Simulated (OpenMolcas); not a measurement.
# SnGeH6 (SMILES [GeH3][SnH3]): a chain of runs, part 3 of 3

OpenMolcas 26.06.

## (6) The energy along one coordinate at MC-PDFT[tPBE](2,2)/ANO-R1 (sfX2C, RICD fitting) (run 5)

Contents of step5.input:

```
* GeH6Sn MC-PDFT
>>> COPY $CurrDir/step2.RasOrb $Project.RasOrb
>>> ForEach K in (1, 2, 3, 4, 5, 6, 7, 8, 9)
&GATEWAY
Coord = $CurrDir/point$K.xyz
Basis = ANO-R1
Group = NoSym
RICD
&SEWARD
&RASSCF
FileOrb = $Project.RasOrb
Spin = 1
Nactel = 2 0 0
Inactive = 43
Ras2 = 2
OrbListing = Nothing
OrbAppear = Compact
&MCPDFT
KSDFT = T:PBE
>>> EndDo
```

Run with:

```bash
$ export MOLCAS_MEM=1860
$ pymolcas step5.input > step5.log
```

Output:

```text
--- Start Module: gateway ---

                                              &GATEWAY

                       available to each process: 1.9 GB of memory, 1 thread

++    Symmetry information:
      ---------------------

                    Character Table for C1

                             E
                    a        1  x, y, xy, Rz, z, xz, Ry, yz, Rx, I
--

++    Basis set information:
      ----------------------

      Basis set label: GE.ANO-R...5S4P3D1F.

      Electronic valence basis set:
      ------------------
      Associated Effective Charge  32.000000 au
      Associated Actual Charge     32.000000 au
      Nuclear Model: Finite nucleus - Gaussian distribution
        Gaussian exponent, Xi/bohr**(-2):  2.52356E+08

      Shell  nPrim  nBasis  Cartesian Spherical Contaminant
         s      20       5        X
         p      15       4        X
         d       9       3                 X
         f       6       1                 X

      Basis set label: SN.ANO-R...6S5P3D1F.

      Electronic valence basis set:
      ------------------
      Associated Effective Charge  50.000000 au
      Associated Actual Charge     50.000000 au
      Nuclear Model: Finite nucleus - Gaussian distribution
        Gaussian exponent, Xi/bohr**(-2):  1.90677E+08

      Shell  nPrim  nBasis  Cartesian Spherical Contaminant
         s      23       6        X
         p      18       5        X
         d      12       3                 X
         f       6       1                 X

      Basis set label: H.ANO-R...2S1P.

      Electronic valence basis set:
      ------------------
      Associated Effective Charge   1.000000 au
      Associated Actual Charge      1.000000 au
      Nuclear Model: Finite nucleus - Gaussian distribution
        Gaussian exponent, Xi/bohr**(-2):  2.12482E+09

      Shell  nPrim  nBasis  Cartesian Spherical Contaminant
         s       7       2        X
         p       4       1        X
--

++    Molecular structure info:
      -------------------------

                    ************************************************
                    **** Cartesian Coordinates / bohr, angstrom ****
                    ************************************************

     Center  Label                x              y              z                     x              y              z
        1      GE1             -1.628288       0.732909      -1.891926             -0.861653       0.387839      -1.001164
        2      SN2              1.216883      -0.355762       1.951021              0.643947      -0.188261       1.032436
        3      H3              -3.459711       2.470439      -1.208480             -1.830800       1.307300      -0.639500
[... 4 lines of this table left out ...]
        8      H8               2.721861       2.288721       3.024008              1.440347       1.211139       1.600236

                    ***************************************
                    *    InterNuclear Distances / bohr    *
                    ***************************************

               1 GE1           2 SN2           3 H3            4 H4            5 H5            6 H6
    1 GE1      0.000000
    2 SN2      4.903922        0.000000
    3 H3       2.615380        6.311924        0.000000
    4 H4       2.905566        6.514859        4.483664        0.000000
    5 H5       2.905619        6.514706        4.483634        4.715949        0.000000
    6 H6       6.744721        3.226394        7.464197        7.627124        9.090174        0.000000
    7 H7       6.746880        3.226393        8.842329        7.598659        7.629555        5.236583
    8 H8       6.746166        3.226383        7.493918        9.091340        7.597881        5.236445

               7 H7            8 H8
    7 H7       0.000000
    8 H8       5.236535        0.000000

                    *******************************************
                    *    InterNuclear Distances / angstrom    *
                    *******************************************

               1 GE1           2 SN2           3 H3            4 H4            5 H5            6 H6
    1 GE1      0.000000
    2 SN2      2.595044        0.000000
    3 H3       1.384000        3.340127        0.000000
    4 H4       1.537559        3.447515        2.372653        0.000000
    5 H5       1.537587        3.447434        2.372637        2.495573        0.000000
    6 H6       3.569153        1.707334        3.949883        4.036100        4.810313        0.000000
    7 H7       3.570295        1.707334        4.679159        4.021037        4.037387        2.771080
    8 H8       3.569917        1.707328        3.965611        4.810930        4.020626        2.771007

               7 H7            8 H8
    7 H7       0.000000
    8 H8       2.771055        0.000000

                    **************************************
                    *    Valence Bond Angles / degree    *
                    **************************************
                          Atom centers                 Phi
                      3 H3       1 GE1      4 H4       108.49
                      3 H3       1 GE1      5 H5       108.49
                      4 H4       1 GE1      5 H5       108.49
--

            Nuclear Potential Energy            446.88183381 au

--- Stop Module: gateway /rc=_RC_ALL_IS_WELL_ ---
--- Module gateway spent 13 seconds ---

--- Start Module: seward ---

                                              &SEWARD

                       available to each process: 1.9 GB of memory, 1 thread

[... 127 lines left out ...]
      Convergence after 11 iterations
[... 12 lines left out ...]
      conf/sym  11     Coeff  Weight
[... 14 lines left out ...]
      RASSCF energy for state  1                  -8274.44402975
[... 42 lines left out ...]
      Dipole Moment (debye):
[... 139 lines left out ...]
      Wave function energy weight                0.00
[... 252 lines left out ...]
      Nuclear repulsion energy =  445.38014493
[... 90 lines left out ...]
      printout of CI-coefficients larger than  0.05 for root  1
[... 9 lines left out ...]
      *                                                    Final results                                                     *
[... 19 lines left out ...]
::    RASSCF root number  1 Total energy:  -8274.45417535
[... 113 lines left out ...]
      Spin density orbitals for root   1 are written to the SPDORB.1 file
[... 117 lines left out ...]
      Total MCPDFT energy for state   1                                 -8278.24638308
[... 268 lines left out ...]
      Convergence after 10 iterations
[... 12 lines left out ...]
      conf/sym  11     Coeff  Weight
[... 14 lines left out ...]
      RASSCF energy for state  1                  -8274.44937541
[... 42 lines left out ...]
      Dipole Moment (debye):
[... 139 lines left out ...]
      Wave function energy weight                0.00
[... 250 lines left out ...]
      Nuclear repulsion energy =  442.53247885
[... 90 lines left out ...]
      printout of CI-coefficients larger than  0.05 for root  1
[... 9 lines left out ...]
      *                                                    Final results                                                     *
[... 19 lines left out ...]
::    RASSCF root number  1 Total energy:  -8274.42999565
[... 111 lines left out ...]
      Spin density orbitals for root   1 are written to the SPDORB.1 file
[... 117 lines left out ...]
      Total MCPDFT energy for state   1                                 -8278.21994832
[... 268 lines left out ...]
      Convergence after 11 iterations
[... 12 lines left out ...]
      conf/sym  11     Coeff  Weight
[... 14 lines left out ...]
      RASSCF energy for state  1                  -8274.39924203
[... 42 lines left out ...]
      Dipole Moment (debye):
[... 137 lines left out ...]
      Wave function energy weight                0.00
[... 250 lines left out ...]
      Nuclear repulsion energy =  439.19024598
[... 90 lines left out ...]
      printout of CI-coefficients larger than  0.05 for root  1
[... 9 lines left out ...]
      *                                                    Final results                                                     *
[... 19 lines left out ...]
::    RASSCF root number  1 Total energy:  -8274.36748367
[... 111 lines left out ...]
      Spin density orbitals for root   1 are written to the SPDORB.1 file
[... 117 lines left out ...]
      Total MCPDFT energy for state   1                                 -8278.15256908
[... 268 lines left out ...]
      Convergence after  9 iterations
[... 12 lines left out ...]
      conf/sym  11     Coeff  Weight
[... 14 lines left out ...]
      RASSCF energy for state  1                  -8274.34471223
[... 42 lines left out ...]
      Dipole Moment (debye):
[... 137 lines left out ...]
      Wave function energy weight                0.00
[... 250 lines left out ...]
      Nuclear repulsion energy =  436.09023324
[... 90 lines left out ...]
      printout of CI-coefficients larger than  0.05 for root  1
[... 9 lines left out ...]
      *                                                    Final results                                                     *
[... 19 lines left out ...]
::    RASSCF root number  1 Total energy:  -8274.33325575
[... 111 lines left out ...]
      Spin density orbitals for root   1 are written to the SPDORB.1 file
[... 117 lines left out ...]
      Total MCPDFT energy for state   1                                 -8278.11291678
[... 268 lines left out ...]
      Convergence after  9 iterations
[... 12 lines left out ...]
      conf/sym  11     Coeff  Weight
[... 14 lines left out ...]
      RASSCF energy for state  1                  -8274.32989537
[... 42 lines left out ...]
      Dipole Moment (debye):
[... 54 lines left out ...]
      NBO located      1.003 non-bonded electrons on atom SN2
      NBO located      0.997 non-bonded electrons on atom SN2
      NBO located      0.997 non-bonded electrons on atom SN2
      NBO located      0.997 non-bonded electrons on atom SN2
      NBO located      0.999 non-bonded electrons on atom SN2
      NBO located      1.000 non-bonded electrons on atom SN2
      NBO located      1.000 non-bonded electrons on atom SN2
      NBO located      1.000 non-bonded electrons on atom SN2
      NBO located      1.000 non-bonded electrons on atom SN2
      NBO located      1.000 non-bonded electrons on atom SN2
      NBO located      1.000 non-bonded electrons on atom SN2
      NBO located      1.000 non-bonded electrons on atom SN2
      NBO located      1.000 non-bonded electrons on atom SN2
      NBO located      1.000 non-bonded electrons on atom SN2
      NBO located      1.000 non-bonded electrons on atom SN2
      NBO located      1.000 non-bonded electrons on atom SN2
      NBO located      1.000 non-bonded electrons on atom SN2
      NBO located      1.000 non-bonded electrons on atom SN2
      NBO located      1.000 non-bonded electrons on atom SN2
      NBO located      1.000 non-bonded electrons on atom SN2
      The remaining    8.982 electrons are to be considered as diffuse
--

--

      Average orbitals are written to the RASORB file
      Natural orbitals for root   1 are written to the RASORB.1 file
      Spin density orbitals for root   1 are written to the SPDORB.1 file

--- Stop Module: rasscf /rc=_RC_ALL_IS_WELL_ ---
--- Module rasscf spent 8 seconds ---

--- Start Module: mcpdft ---

                                              &MCPDFT

                       available to each process: 1.9 GB of memory, 1 thread

 ###############################################################################
 ###    WARNING: Deprecation warning: KSDF should be replaced                ###
 ###    with FUNC keyword                                                    ###
 ###############################################################################

++    Wave function specifications:
      -----------------------------

      Number of closed shell electrons          86
      Number of electrons in active shells       2
      Max number of holes in RAS1 space          0
      Max nr of electrons in RAS3 space          0
      Number of inactive orbitals               43
      Number of active orbitals                  2
      Number of secondary orbitals              67
      Spin quantum number                      0.0
      State symmetry                             1
      Number of CSFs                             3
      Number of RASSCF root(s) available         1
--

++    Orbital specifications:
      -----------------------

      Symmetry species                           1
                                                 a
      Frozen orbitals                            0
      Inactive orbitals                         43
      Active orbitals                            2
      RAS1 orbitals                              0
      RAS2 orbitals                              2
      RAS3 orbitals                              0
      Secondary orbitals                        67
      Deleted orbitals                           0
      Number of basis functions                112
--

++    MCPDFT specifications:
      ----------------------

      Cholesky decomposition                     On
      Type of calculation                        MC-PDFT
      On-Top Functional                          T:PBE
      Exchange scaling factor                    1.00
      Correlation scaling factor                 1.00
      Wave function energy weight                0.00
--

      Numerical integration parameters
      --------------------------------
      Radial quadrature type:                         MHL
      Size of radial grid:                            75
      Lebedev angular grid:                           29
      Angular grid pruned with the crowding factor:  3.00E+00
                                 and fading factor:  6.00E+00
      Screening threshold for integral computation:   1.00E-11
      Radial quadrature accuracy:                     1.00E-25
      Maximum batch size:                             128
      AO values are stored on disk

++    DFT functional specifications:
      ------------------------------
      Using Libxc version: 6.2.2
      Please cite the following reference:
      S. Lehtola, C. Steigemann, M. J.T. Oliveira, and M. A.L. Marques.,  SoftwareX 7, 1–5 (2018) doi:10.1016/j.softx.2017.11.002

      * Perdew, Burke & Ernzerhof
        - J. P. Perdew, K. Burke, and M. Ernzerhof.,  Phys. Rev. Lett. 77, 3865 (1996) doi:10.1103/PhysRevLett.77.3865
        - J. P. Perdew, K. Burke, and M. Ernzerhof.,  Phys. Rev. Lett. 78, 1396 (1997) doi:10.1103/PhysRevLett.78.1396
      * Perdew, Burke & Ernzerhof
        - J. P. Perdew, K. Burke, and M. Ernzerhof.,  Phys. Rev. Lett. 77, 3865 (1996) doi:10.1103/PhysRevLett.77.3865
        - J. P. Perdew, K. Burke, and M. Ernzerhof.,  Phys. Rev. Lett. 78, 1396 (1997) doi:10.1103/PhysRevLett.78.1396
--
   File JOBOLD not found -- use JOBIPH.
      The MO-coefficients are taken from the file:
      JOBIPH
 Reference MC-SCF energies taken from JOBIPH

++    MC-PDFT RESULTS, STATE 0001
      ---------------------------

      MCSCF reference energy                                            -8274.32989537

      Integrated total density:                                                 88.000
      Integrated alpha density before functional transformation:                44.000
      Integrated  beta density before functional transformation:                44.000
      Integrated alpha density  after functional transformation:                44.982
      Integrated  beta density  after functional transformation:                43.018
      Integrated alpha tau     before functional transformation:                 0.000
      Integrated  beta tau     before functional transformation:                 0.000
      Integrated alpha tau      after functional transformation:                 0.000
      Integrated  beta tau      after functional transformation:                 0.000
      NOTE:
      Densities after transformation are intermediate quantities
      and should not be interpreted as real spin densities

      Exchange energy scaling factor                                          1.000000
      Correlation energy scaling factor                                       1.000000

      Integrated alpha exchange energy                                     -122.399899
      Integrated beta  exchange energy                                     -121.730711
      Integrated  correlation   energy                                       -4.337287

      Nuclear Repulsion energy                                            434.39868304
      CASSCF contribution energy                                        -8029.64214365
      On-top energy                                                      -248.46789690

      Total MCPDFT energy for state   1                                 -8278.11004055
--

::    MCPDFT root number  1 Total energy:  -8278.11004055

--- Stop Module: mcpdft /rc=_RC_ALL_IS_WELL_ ---
--- Module mcpdft spent 2 seconds ---

>>> END FOREACH

.##################.
.# Happy landing! #.
.##################.

    Timing: Wall=323.13 User=305.49 System=16.55
```

Wall time 5.4 min (1 thread of Intel Xeon Platinum 8259CL at 2.50GHz (Skylake/Cascade Lake), shared host); peak memory 0.29 GiB.

The scan, from its lowest point:

| H3–Ge1 (Å) | energy (kJ/mol) |
| --- | --- |
| 1.384 | 23.0 |
| 1.538 | 0.0 |
| 1.691 | 15.2 |
| 1.922 | 69.4 |
| 2.230 | 155.2 |
| 2.614 | 246.3 |
| 3.075 | 315.3 |
| 3.690 | 350.4 |
| 4.613 | 358.0 |

## (7) Results

The summary covers parts 1 to 3.

| quantity | value |
| --- | --- |
| run 1, HF/ANO-R0: total energy | -8273.91424 Eh |
| run 1, HF/ANO-R0: dipole moment | 0.27 D |
| run 1, HF/ANO-R0: HOMO energy | -12.34 eV |
| run 1, HF/ANO-R0: LUMO energy | 0.54 eV |
| run 1, HF/ANO-R0: HOMO–LUMO gap | 12.88 eV |
| run 2, CASSCF(2,2)/ANO-R1: total energy | -8274.45417 Eh |
| run 2, CASSCF(2,2)/ANO-R1: dipole moment (CASSCF density) | 0.32 D |
| run 3, CASPT2(2,2)/ANO-R1: lowest energy of the scan | -8275.38672 Eh |
| run 4, SC-NEVPT2(2,2)/ANO-R1: lowest energy of the scan | -8275.38257 Eh |
| run 5, MC-PDFT[tPBE](2,2)/ANO-R1: lowest energy of the scan | -8278.24638 Eh |

**Reading.** Mulliken charges (run 1, HF/ANO-R0) run from -0.14 on H6 to +0.51 on Sn2; they depend strongly on the basis. Mulliken charges (run 2, CASSCF(2,2)/ANO-R1) run from -0.21 on H6 to +0.73 on Sn2; they depend strongly on the basis.
